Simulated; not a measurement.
# Molecular dynamics of Ba$_{4}$Ti$_{4}$PH$_{3}$O$_{12}$

input.yaml

```yaml
accuracy: low
crystal:
  lattice:
    - [5.644833, 0.0, 0.0]
    - [0.0, 8.05, 0.0]
    - [0.0, 0.0, 17.233625]
  atoms:
    - { symbol: Ba, position: [0.0, 0.0, 0.0580261] }
    - { symbol: Ti, position: [0.5, 0.245, 0.0580261] }
    - { symbol: O, position: [0.25, 0.2605, 0.139913] }
    - { symbol: O, position: [0.75, 0.2605, 0.139913] }
    - { symbol: O, position: [0.5, 0.011, 0.0580261] }
    - { symbol: Ba, position: [0.5, 0.0, 0.2217999] }
    - { symbol: Ti, position: [0.0, 0.245, 0.2217999] }
    - { symbol: O, position: [0.75, 0.2605, 0.3036868] }
    - { symbol: O, position: [0.25, 0.2605, 0.3036868] }
    - { symbol: O, position: [0.0, 0.011, 0.2217999] }
    - { symbol: Ba, position: [0.0, 0.5, 0.0580261] }
    - { symbol: Ti, position: [0.5, 0.745, 0.0580261] }
    - { symbol: O, position: [0.25, 0.7605, 0.139913] }
    - { symbol: O, position: [0.75, 0.7605, 0.139913] }
    - { symbol: O, position: [0.5, 0.511, 0.0580261] }
    - { symbol: Ba, position: [0.5, 0.5, 0.2217999] }
    - { symbol: Ti, position: [0.0, 0.745, 0.2217999] }
    - { symbol: O, position: [0.75, 0.7605, 0.3036868] }
    - { symbol: O, position: [0.25, 0.7605, 0.3036868] }
    - { symbol: O, position: [0.0, 0.511, 0.2217999] }
    - { symbol: P, position: [0.928945, 0.1034751, 0.4713745] }
    - { symbol: H, position: [0.9658954, 0.2779593, 0.483734] }
    - { symbol: H, position: [0.694984, 0.0386714, 0.483734] }
    - { symbol: H, position: [1.1259557, -0.0062054, 0.483734] }
basis:
  ecutwfc: 420.0
kpoints:
  mp_grid: { grid: [2, 2, 1] }
hamiltonian:
  xc: pbe
  pseudopotentials: { kind: paw, paw: { folder: soft_1 } }
scf:
  occupations: { method: fermi_dirac, width: 0.02 }
  lower_state_search: "off"
md:
  timestep: 0.5
  n_steps: 200
  ensemble: nve
  initial_velocities: zero
  seed: 495559
  initial_site_velocities:
    - { site: 20, velocity: [0.0, 0.0, -0.029179] }
    - { site: 21, velocity: [0.0, 0.0, -0.029179] }
    - { site: 22, velocity: [0.0, 0.0, -0.029179] }
    - { site: 23, velocity: [0.0, 0.0, -0.029179] }
  constraints: [{ sites: [0, 1, 4, 10, 11, 14] }]
```

Command:

```bash
$ dft run input.yaml --threads 2 --pin off --max-ram 5120MiB --backend cpu --events-out ev --progress --plain --runs-dir out
```

It starts from an unrelaxed structure (largest force component 6.51 eV/Å).

Output, in part (step lines):

```
md step     0: t =     0.00 fs  T =   644.7 K  F+E_penalty+E_count = -41423.10818860 eV  E_kin = 1.500030 eV  conserved = -41421.60815894 eV  (26 SCF iters)
md step     1: t =     0.50 fs  T =   652.9 K  F+E_penalty+E_count = -41423.12737962 eV  E_kin = 1.519193 eV  conserved = -41421.60818640 eV  (12 SCF iters)
md step     2: t =     1.00 fs  T =   671.4 K  F+E_penalty+E_count = -41423.17044398 eV  E_kin = 1.562185 eV  conserved = -41421.60825865 eV  (12 SCF iters)
md step     3: t =     1.50 fs  T =   699.7 K  F+E_penalty+E_count = -41423.23623457 eV  E_kin = 1.627869 eV  conserved = -41421.60836580 eV  (12 SCF iters)
md step     4: t =     2.00 fs  T =   736.9 K  F+E_penalty+E_count = -41423.32305999 eV  E_kin = 1.714569 eV  conserved = -41421.60849132 eV  (12 SCF iters)
md step     5: t =     2.50 fs  T =   782.4 K  F+E_penalty+E_count = -41423.42895027 eV  E_kin = 1.820337 eV  conserved = -41421.60861352 eV  (5 SCF iters)
md step     6: t =     3.00 fs  T =   835.2 K  F+E_penalty+E_count = -41423.55200375 eV  E_kin = 1.943296 eV  conserved = -41421.60870783 eV  (5 SCF iters)
md step     7: t =     3.50 fs  T =   894.8 K  F+E_penalty+E_count = -41423.69077313 eV  E_kin = 2.082022 eV  conserved = -41421.60875119 eV  (4 SCF iters)
[... lines left out ...]
md step   200: t =   100.00 fs  T =  3017.5 K  F+E_penalty+E_count = -41428.63385380 eV  E_kin = 7.020858 eV  conserved = -41421.61299618 eV  (17 SCF iters)
```

The steps, from the saved trajectory:

```json
{"time (fs)": "0", "T (K)": "645", "potential energy less start (eV)": "0.000", "conserved less start (meV/atom)": "0.00"}
{"time (fs)": "3", "T (K)": "835", "potential energy less start (eV)": "-0.444", "conserved less start (meV/atom)": "-0.02"}
{"time (fs)": "6", "T (K)": "1300", "potential energy less start (eV)": "-1.524", "conserved less start (meV/atom)": "0.00"}
{"time (fs)": "9", "T (K)": "2082", "potential energy less start (eV)": "-3.345", "conserved less start (meV/atom)": "-0.05"}
{"time (fs)": "12", "T (K)": "2988", "potential energy less start (eV)": "-5.455", "conserved less start (meV/atom)": "-0.10"}
{"time (fs)": "15", "T (K)": "3741", "potential energy less start (eV)": "-7.209", "conserved less start (meV/atom)": "-0.17"}
{"time (fs)": "18", "T (K)": "4028", "potential energy less start (eV)": "-7.878", "conserved less start (meV/atom)": "-0.27"}
{"time (fs)": "21", "T (K)": "3571", "potential energy less start (eV)": "-6.811", "conserved less start (meV/atom)": "-0.14"}
{"time (fs)": "24", "T (K)": "3042", "potential energy less start (eV)": "-5.576", "conserved less start (meV/atom)": "0.02"}
{"time (fs)": "27", "T (K)": "3214", "potential energy less start (eV)": "-5.980", "conserved less start (meV/atom)": "-0.06"}
{"time (fs)": "30", "T (K)": "3736", "potential energy less start (eV)": "-7.197", "conserved less start (meV/atom)": "-0.21"}
{"time (fs)": "33", "T (K)": "3818", "potential energy less start (eV)": "-7.390", "conserved less start (meV/atom)": "-0.26"}
{"time (fs)": "36", "T (K)": "3118", "potential energy less start (eV)": "-5.759", "conserved less start (meV/atom)": "-0.17"}
{"time (fs)": "39", "T (K)": "2058", "potential energy less start (eV)": "-3.290", "conserved less start (meV/atom)": "-0.04"}
{"time (fs)": "42", "T (K)": "1295", "potential energy less start (eV)": "-1.513", "conserved less start (meV/atom)": "0.02"}
{"time (fs)": "45", "T (K)": "1189", "potential energy less start (eV)": "-1.265", "conserved less start (meV/atom)": "0.03"}
{"time (fs)": "48", "T (K)": "1810", "potential energy less start (eV)": "-2.712", "conserved less start (meV/atom)": "-0.02"}
{"time (fs)": "51", "T (K)": "2859", "potential energy less start (eV)": "-5.155", "conserved less start (meV/atom)": "-0.12"}
{"time (fs)": "54", "T (K)": "3764", "potential energy less start (eV)": "-7.263", "conserved less start (meV/atom)": "-0.23"}
{"time (fs)": "57", "T (K)": "3973", "potential energy less start (eV)": "-7.750", "conserved less start (meV/atom)": "-0.25"}
{"time (fs)": "60", "T (K)": "3409", "potential energy less start (eV)": "-6.436", "conserved less start (meV/atom)": "-0.16"}
{"time (fs)": "63", "T (K)": "2599", "potential energy less start (eV)": "-4.548", "conserved less start (meV/atom)": "-0.01"}
{"time (fs)": "66", "T (K)": "2361", "potential energy less start (eV)": "-3.992", "conserved less start (meV/atom)": "0.02"}
{"time (fs)": "69", "T (K)": "2805", "potential energy less start (eV)": "-5.029", "conserved less start (meV/atom)": "-0.12"}
{"time (fs)": "72", "T (K)": "3235", "potential energy less start (eV)": "-6.031", "conserved less start (meV/atom)": "-0.17"}
{"time (fs)": "75", "T (K)": "3324", "potential energy less start (eV)": "-6.237", "conserved less start (meV/atom)": "-0.13"}
{"time (fs)": "78", "T (K)": "3189", "potential energy less start (eV)": "-5.923", "conserved less start (meV/atom)": "-0.10"}
{"time (fs)": "81", "T (K)": "2922", "potential energy less start (eV)": "-5.301", "conserved less start (meV/atom)": "-0.12"}
{"time (fs)": "84", "T (K)": "2489", "potential energy less start (eV)": "-4.293", "conserved less start (meV/atom)": "-0.12"}
{"time (fs)": "87", "T (K)": "2011", "potential energy less start (eV)": "-3.181", "conserved less start (meV/atom)": "-0.04"}
{"time (fs)": "90", "T (K)": "1867", "potential energy less start (eV)": "-2.844", "conserved less start (meV/atom)": "-0.03"}
{"time (fs)": "93", "T (K)": "2091", "potential energy less start (eV)": "-3.367", "conserved less start (meV/atom)": "-0.09"}
{"time (fs)": "96", "T (K)": "2429", "potential energy less start (eV)": "-4.154", "conserved less start (meV/atom)": "-0.07"}
{"time (fs)": "99", "T (K)": "2896", "potential energy less start (eV)": "-5.243", "conserved less start (meV/atom)": "-0.17"}
```

The run went to its last step. The conserved energy stayed within 0.27 meV per atom of its start (net change -0.2 meV per atom), so the integration is sound. A run of 0.1 ps of so small a system gives no equilibrium averages. Limits of this set-up: coarse k mesh, thin slab, slab without dipole correction, no dispersion correction for a molecule that may bind weakly, low accuracy level.

Mean squared displacements from the first frame to the last: Ba 0.13 Å², Ti 0.04 Å², O 0.04 Å², P 5.53 Å², H 4.48 Å².

Last frame:

```xyz
24
Lattice="5.6448 0.0000 0.0000 0.0000 8.0500 0.0000 0.0000 0.0000 17.2336" Properties=species:S:1:pos:R:3
Ba 0.000 0.000 1.000
Ti 2.822 1.972 1.000
O 1.359 2.029 2.361
O 4.253 2.055 2.332
O 2.822 0.089 1.000
Ba 2.797 -0.016 4.308
Ti 0.017 2.275 3.656
O 4.316 1.757 5.256
O 1.220 1.765 5.457
O -0.124 0.157 4.074
Ba 0.000 4.025 1.000
Ti 2.822 5.997 1.000
O 1.348 6.144 2.383
O 4.275 6.123 2.386
O 2.822 4.114 1.000
Ba 2.806 4.120 4.338
Ti -0.012 5.984 3.993
O 4.287 6.025 5.063
O 1.370 6.108 5.112
O 0.079 4.026 3.684
P 5.452 0.710 5.784
H 5.425 0.869 7.226
H 4.782 -0.537 6.084
H 6.564 -0.181 6.399
```

The run took 36 min on 2 threads of Arm Neoverse V2, on a shared host, peak memory 1.7 GiB.
